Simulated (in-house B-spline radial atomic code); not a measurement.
# Tm³⁰⁺: excited configurations

Wanted: excitation energies of Tm³⁰⁺ as differences of total energies (ΔSCF).

The numbers are computed with in-house B-spline radial atomic code version 1 (Dirac-Hartree-Fock, average of configuration, Fermi nucleus, basis-set limit), except any that are marked as measured or tabulated.

## 1. What is computed

- element: thulium (Z = 69)
- charge: +30
- electrons: 39
- configuration: [Kr] 4d3
- Hamiltonian: Dirac-Coulomb
- nucleus: Fermi, rms radius 5.226 fm

The outer shells:

[Kr] 4d3
```
[Kr] core
4d [↑ ][↑ ][↑ ][  ][  ]
```

The boxes draw the filling by Hund's rule, which heavy ions in jj coupling don't follow; these runs average over all states of the configuration.

Settings, as recorded:

```ini
Z = 69
electrons = 39.0
configuration = [Kr] 4d3
hamiltonian = dirac
method = hf
spin_polarised = False
nucleus = fermi
rms_radius = 5.2256
mass_number = 169
atomic_mass = 168.934218956
speed_of_light = 137.035999084
```

The reference is known from an earlier run: -13115.210225 hartree in all. Up to eight levels, counted from the top:

```
orbital  occupation  energy (eV)  <r> (bohr)
  3p3/2           4     -3013.51      0.2211
  3d3/2           4     -2647.76      0.1948
  3d5/2           6     -2601.27      0.1989
  4s1/2           2     -1462.49      0.4569
  4p1/2           2     -1364.77      0.4573
  4p3/2           4     -1303.10      0.4778
  4d3/2         1.2     -1158.80      0.4725
  4d5/2         1.8     -1146.10      0.4785
```

## 2. Configuration [Ar] 3d9 4s2 4p6 4d3 6p1

The settings differ from step 1 so:

```diff
@@ -2,3 +2,3 @@
 electrons = 39.0
-configuration = [Kr] 4d3
+configuration = [Ar] 3d9 4s2 4p6 4d3 6p1
 hamiltonian = dirac
```

Results of the run (chosen fields of its result record, rounded):

```text
{
  "status": "converged",
  "scf [iteration, energy, orbital gradient]": [
    [1, -12944.6102607, 6.26],
    [2, -13032.9608797, 1.1],
    [3, -13036.27366, 0.432],
    [4, -13036.8105862, 0.173],
    [5, -13036.9089034, 0.036],
    [6, -13036.9131075, 0.000403],
    [7, -13036.9131081, 1.44e-05],
    [8, -13036.9131081, 1.16e-07]
  ],
  "energy [hartree]": {"total": -13036.9131081, "kinetic": 14491.9209883, "nuclear": -30572.0485958, "coulomb": 3272.94349721, "exact_exchange": -229.728997697},
  "breit [hartree]": {"gaunt": 14.83224, "retardation": -1.555165, "frequency_dependence": -0.2357489},
  "qed [hartree]": {"self_energy": 10.76137, "uehling": -1.871794, "wichmann_kroll": 0.06672128},
  "recoil [hartree]": 0.02757427,
  "total_with_corrections [hartree]": -13014.887906,
  "orbitals [hartree, bohr; first row names the columns]": [
    ["name", "occ", "eps", "<r>"],
    ["1s1/2", 2.0, -2240.6879, 0.02001],
    ["2s1/2", 2.0, -420.11921, 0.084161],
    ["2p1/2", 2.0, -401.72819, 0.070092],
    ["2p3/2", 4.0, -365.59611, 0.077409],
    ["3s1/2", 2.0, -129.3112, 0.21706],
    ["3p1/2", 2.0, -121.32297, 0.20689],
    ["3p3/2", 4.0, -113.32265, 0.21976],
    ["3d3/2", 3.6, -100.25279, 0.19318],
    ["3d5/2", 5.4, -98.516189, 0.19717],
    ["4s1/2", 2.0, -55.131076, 0.45185],
    ["4p1/2", 2.0, -51.545084, 0.45151],
    ["4p3/2", 4.0, -49.208071, 0.47161],
    ["4d3/2", 1.2, -43.933929, 0.4646],
    ["4d5/2", 1.8, -43.448055, 0.47056],
    ["6p1/2", 0.33333, -17.982117, 1.2726],
    ["6p3/2", 0.66667, -17.522046, 1.3068]
  ],
  "sum_r [bohr^k]": {"-1": 443.092, "1": 10.53834, "2": 5.439876},
  "energy_minus_base [hartree]": 78.2971174,
  "energy_minus_base_with_corrections [hartree]": 78.2347043
}
```

It took 0.71 s on 1 thread, shared host.

energy_minus_base is the energy less that of the reference run.

## 3. Run with [Kr] 4d2 6d1

The settings differ from step 2 so:

```diff
@@ -2,3 +2,3 @@
 electrons = 39.0
-configuration = [Ar] 3d9 4s2 4p6 4d3 6p1
+configuration = [Kr] 4d2 6d1
 hamiltonian = dirac
```

Result record:

```text
{
  "status": "converged",
  "scf [iteration, energy, orbital gradient]": [
    [1, -12998.3357011, 6.13],
    [2, -13085.3402889, 1.19],
    [3, -13088.4555044, 0.476],
    [4, -13088.9666596, 0.19],
    [5, -13089.0614799, 0.0395],
    [6, -13089.0654277, 0.000396],
    [7, -13089.0654281, 2e-05],
    [8, -13089.0654281, 2.8e-07]
  ],
  "energy [hartree]": {"total": -13089.0654281, "kinetic": 14542.3890465, "nuclear": -30728.1961008, "coulomb": 3332.18562612, "exact_exchange": -235.443999901},
  "breit [hartree]": {"gaunt": 14.89298, "retardation": -1.560769, "frequency_dependence": -0.2350419},
  "qed [hartree]": {"self_energy": 10.75476, "uehling": -1.870888, "wichmann_kroll": 0.06668851},
  "recoil [hartree]": 0.02756425,
  "total_with_corrections [hartree]": -13066.9901282,
  "orbitals [hartree, bohr; first row names the columns]": [
    ["name", "occ", "eps", "<r>"],
    ["1s1/2", 2.0, -2238.3545, 0.02001],
    ["2s1/2", 2.0, -417.81665, 0.084199],
    ["2p1/2", 2.0, -399.40249, 0.070127],
    ["2p3/2", 4.0, -363.28955, 0.077458],
    ["3s1/2", 2.0, -127.92948, 0.21791],
    ["3p1/2", 2.0, -119.91269, 0.20783],
    ["3p3/2", 4.0, -111.99347, 0.22083],
    ["3d3/2", 4.0, -98.576553, 0.1946],
    ["3d5/2", 6.0, -96.863253, 0.19865],
    ["4s1/2", 2.0, -54.644877, 0.45487],
    ["4p1/2", 2.0, -51.030953, 0.45501],
    ["4p3/2", 4.0, -48.736912, 0.47527],
    ["4d3/2", 0.8, -43.508841, 0.46854],
    ["4d5/2", 1.2, -43.034971, 0.4745],
    ["6d3/2", 0.4, -16.185977, 1.3514],
    ["6d5/2", 0.6, -16.085987, 1.3603]
  ],
  "sum_r [bohr^k]": {"-1": 445.355, "1": 10.38541, "2": 5.47674},
  "energy_minus_base [hartree]": 26.1447973,
  "energy_minus_base_with_corrections [hartree]": 26.1324821
}
```

Run time: 0.69 s. Hardware: 1 thread, shared host.

## 4. Configuration [Ar] 3d9 4s2 4p6 4d3 7f1

The settings differ from step 3 so:

```diff
@@ -2,3 +2,3 @@
 electrons = 39.0
-configuration = [Kr] 4d2 6d1
+configuration = [Ar] 3d9 4s2 4p6 4d3 7f1
 hamiltonian = dirac
```

Result record:

```text
{
  "status": "converged",
  "scf [iteration, energy, orbital gradient]": [
    [1, -12937.1573345, 6.27],
    [2, -13026.2367649, 1.1],
    [3, -13029.3229002, 0.434],
    [4, -13029.8315251, 0.176],
    [5, -13029.9272326, 0.0354],
    [6, -13029.9309856, 0.000418],
    [7, -13029.9309861, 1.72e-05],
    [8, -13029.9309861, 2.99e-07]
  ],
  "energy [hartree]": {"total": -13029.9309861, "kinetic": 14484.297091, "nuclear": -30546.7634225, "coulomb": 3262.16223351, "exact_exchange": -229.626888171},
  "breit [hartree]": {"gaunt": 14.82059, "retardation": -1.553258, "frequency_dependence": -0.2354177},
  "qed [hartree]": {"self_energy": 10.76074, "uehling": -1.871793, "wichmann_kroll": 0.06672083},
  "recoil [hartree]": 0.02756477,
  "total_with_corrections [hartree]": -13007.9158416,
  "orbitals [hartree, bohr; first row names the columns]": [
    ["name", "occ", "eps", "<r>"],
    ["1s1/2", 2.0, -2241.0433, 0.02001],
    ["2s1/2", 2.0, -420.42966, 0.084157],
    ["2p1/2", 2.0, -402.04516, 0.070089],
    ["2p3/2", 4.0, -365.90891, 0.077406],
    ["3s1/2", 2.0, -129.58537, 0.21705],
    ["3p1/2", 2.0, -121.59759, 0.20688],
    ["3p3/2", 4.0, -113.5957, 0.21975],
    ["3d3/2", 3.6, -100.53294, 0.19315],
    ["3d5/2", 5.4, -98.79561, 0.19714],
    ["4s1/2", 2.0, -55.382398, 0.45175],
    ["4p1/2", 2.0, -51.795026, 0.45143],
    ["4p3/2", 4.0, -49.456624, 0.47151],
    ["4d3/2", 1.2, -44.18715, 0.4644],
    ["4d5/2", 1.8, -43.700769, 0.47036],
    ["7f5/2", 0.42857, -10.702352, 1.9795],
    ["7f7/2", 0.57143, -10.685747, 1.9831]
  ],
  "sum_r [bohr^k]": {"-1": 442.7255, "1": 11.22278, "2": 8.004478},
  "energy_minus_base [hartree]": 85.2792393,
  "energy_minus_base_with_corrections [hartree]": 85.2067688
}
```

Run time: 0.97 s. Hardware: 1 thread, shared host.

Radial density 4πr²n(r) and radial functions P(r) = rR(r):

```
r (bohr)      4πr²n   3d5/2    4d5/2    7f7/2
 0.00200      16.63  0.0001   0.0001   0.0000
 0.00307      30.10  0.0004   0.0003   0.0000
 0.00471      50.32  0.0015   0.0009   0.0000
 0.00724      74.82  0.0051   0.0031   0.0000
  0.0111      93.42  0.0165   0.0099   0.0001
  0.0171      93.94  0.0519   0.0312   0.0003
  0.0262      85.32  0.1506   0.0902   0.0015
  0.0403      101.8  0.3994   0.2369   0.0067
  0.0619      123.4  0.9118   0.5276   0.0264
  0.0950      95.45  1.6817   0.9082   0.0890
   0.146      99.86  2.2893   0.9800   0.2384
   0.224      81.80  2.0133   0.1286   0.4363
   0.344      36.09  0.9426  -1.2971   0.3487
   0.529      27.76  0.1752  -1.5435  -0.3305
   0.812      2.665  0.0087  -0.5446  -0.2986
    1.25     0.4398  0.0001  -0.0415   0.6560
    1.92     0.5547  0.0000  -0.0004  -0.7423
    2.94     0.1891  0.0000   0.0000  -0.4363
    4.52  7.943e-05  0.0000   0.0000  -0.0090
    6.94  1.857e-11  0.0000   0.0000   0.0000
```

On the record's full grid the radial density has clear maxima near r = 0.014, 0.062, 0.18, 1.2, 2.4 bohr.

## 5. [Ar] 3d9 4s2 4p6 4d3 7p1

The settings differ from step 4 so:

```diff
@@ -2,3 +2,3 @@
 electrons = 39.0
-configuration = [Ar] 3d9 4s2 4p6 4d3 7f1
+configuration = [Ar] 3d9 4s2 4p6 4d3 7p1
 hamiltonian = dirac
```

Result record:

```text
{
  "status": "converged",
  "scf [iteration, energy, orbital gradient]": [
    [1, -12939.1163787, 6.26],
    [2, -13027.7781866, 1.1],
    [3, -13031.0186409, 0.433],
    [4, -13031.5468109, 0.174],
    [5, -13031.6444262, 0.0359],
    [6, -13031.6484797, 0.00041],
    [7, -13031.6484803, 1.49e-05],
    [8, -13031.6484803, 1.53e-07]
  ],
  "energy [hartree]": {"total": -13031.6484803, "kinetic": 14486.4135152, "nuclear": -30551.4948674, "coulomb": 3263.08052602, "exact_exchange": -229.647654031},
  "breit [hartree]": {"gaunt": 14.82723, "retardation": -1.554291, "frequency_dependence": -0.2356244},
  "qed [hartree]": {"self_energy": 10.76121, "uehling": -1.871806, "wichmann_kroll": 0.06672153},
  "recoil [hartree]": 0.02756656,
  "total_with_corrections [hartree]": -13009.627472,
  "orbitals [hartree, bohr; first row names the columns]": [
    ["name", "occ", "eps", "<r>"],
    ["1s1/2", 2.0, -2240.9821, 0.02001],
    ["2s1/2", 2.0, -420.39707, 0.084159],
    ["2p1/2", 2.0, -402.00831, 0.070091],
    ["2p3/2", 4.0, -365.87473, 0.077408],
    ["3s1/2", 2.0, -129.57012, 0.21705],
    ["3p1/2", 2.0, -121.58237, 0.20688],
    ["3p3/2", 4.0, -113.58058, 0.21975],
    ["3d3/2", 3.6, -100.515, 0.19316],
    ["3d5/2", 5.4, -98.777931, 0.19714],
    ["4s1/2", 2.0, -55.36308, 0.45171],
    ["4p1/2", 2.0, -51.776276, 0.45136],
    ["4p3/2", 4.0, -49.437195, 0.47144],
    ["4d3/2", 1.2, -44.165873, 0.46435],
    ["4d5/2", 1.8, -43.67938, 0.4703],
    ["7p1/2", 0.33333, -12.589979, 1.8242],
    ["7p3/2", 0.66667, -12.320372, 1.8647]
  ],
  "sum_r [bohr^k]": {"-1": 442.7941, "1": 11.09173, "2": 7.387181},
  "energy_minus_base [hartree]": 83.5617452,
  "energy_minus_base_with_corrections [hartree]": 83.4951383
}
```

Run time: 0.73 s. Hardware: 1 thread, shared host.

## 6. Run with [Ar] 3d9 4s2 4p6 4d3 8d1

The settings differ from step 5 so:

```diff
@@ -2,3 +2,3 @@
 electrons = 39.0
-configuration = [Ar] 3d9 4s2 4p6 4d3 7p1
+configuration = [Ar] 3d9 4s2 4p6 4d3 8d1
 hamiltonian = dirac
```

Result record:

```text
{
  "status": "converged",
  "scf [iteration, energy, orbital gradient]": [
    [1, -12935.2821675, 6.26],
    [2, -13024.513955, 1.05],
    [3, -13027.3125517, 0.419],
    [4, -13027.7823297, 0.169],
    [5, -13027.8734045, 0.0331],
    [6, -13027.8766368, 0.000434],
    [7, -13027.8766373, 1.57e-05],
    [8, -13027.8766373, 1.75e-07]
  ],
  "energy [hartree]": {"total": -13027.8766373, "kinetic": 14482.3061444, "nuclear": -30536.9394666, "coulomb": 3256.35632188, "exact_exchange": -229.599636957},
  "breit [hartree]": {"gaunt": 14.82216, "retardation": -1.553471, "frequency_dependence": -0.2354303},
  "qed [hartree]": {"self_energy": 10.76083, "uehling": -1.871797, "wichmann_kroll": 0.06672098},
  "recoil [hartree]": 0.02755765,
  "total_with_corrections [hartree]": -13005.8600711,
  "orbitals [hartree, bohr; first row names the columns]": [
    ["name", "occ", "eps", "<r>"],
    ["1s1/2", 2.0, -2241.1861, 0.02001],
    ["2s1/2", 2.0, -420.58161, 0.084158],
    ["2p1/2", 2.0, -402.19492, 0.070091],
    ["2p3/2", 4.0, -366.0599, 0.077407],
    ["3s1/2", 2.0, -129.74542, 0.21704],
    ["3p1/2", 2.0, -121.75724, 0.20688],
    ["3p3/2", 4.0, -113.75497, 0.21974],
    ["3d3/2", 3.6, -100.6921, 0.19315],
    ["3d5/2", 5.4, -98.954845, 0.19713],
    ["4s1/2", 2.0, -55.526596, 0.45166],
    ["4p1/2", 2.0, -51.939117, 0.45132],
    ["4p3/2", 4.0, -49.599129, 0.47138],
    ["4d3/2", 1.2, -44.3307, 0.4642],
    ["4d5/2", 1.8, -43.843914, 0.47014],
    ["8d3/2", 0.4, -8.6616395, 2.5956],
    ["8d5/2", 0.6, -8.6227269, 2.6077]
  ],
  "sum_r [bohr^k]": {"-1": 442.5831, "1": 11.84239, "2": 11.14652},
  "energy_minus_base [hartree]": 87.3335881,
  "energy_minus_base_with_corrections [hartree]": 87.2625392
}
```

Run time: 0.8 s. Hardware: 1 thread, shared host.

## 7. The excitation energies

| net move | configuration | energy above the reference (eV) | with Breit, QED, recoil (eV) | largest <r> (bohr) |
| --- | --- | --- | --- | --- |
| 4d → 6d | [Kr] 4d2 6d1 | 711.44 | 711.10 | 1.36 |
| 3d → 6p | [Ar] 3d9 4s2 4p6 4d3 6p1 | 2130.57 | 2128.87 | 1.31 |
| 3d → 7p | [Ar] 3d9 4s2 4p6 4d3 7p1 | 2273.83 | 2272.02 | 1.86 |
| 3d → 7f | [Ar] 3d9 4s2 4p6 4d3 7f1 | 2320.57 | 2318.59 | 1.98 |
| 3d → 8d | [Ar] 3d9 4s2 4p6 4d3 8d1 | 2376.47 | 2374.53 | 2.61 |

Quantum defects of the promoted electron, δ = n − ζ/√(−2ε) with ζ = 31 and ε its orbital energy in hartree:

| promotion | δ |
| --- | --- |
| 4d → 6d | 0.541 |
| 3d → 6p | 0.786 |
| 3d → 7p | 0.778 |
| 3d → 7f | 0.297 |
| 3d → 8d | 0.542 |

The energies run from 711.44 eV (4d → 6d) to 2376.47 eV (3d → 8d). 4 of them lie more than 2 % above the ionisation threshold that Koopmans' theorem gives (1146.10 eV), where such states can decay by emitting an electron. Two partly filled shells share a symmetry and can mix in the average, which may lower the energy, for: 4d → 6d; 3d → 6p; 3d → 7p; 3d → 7f; 3d → 8d. These are averages over configurations, without correlation, not spectroscopic levels.
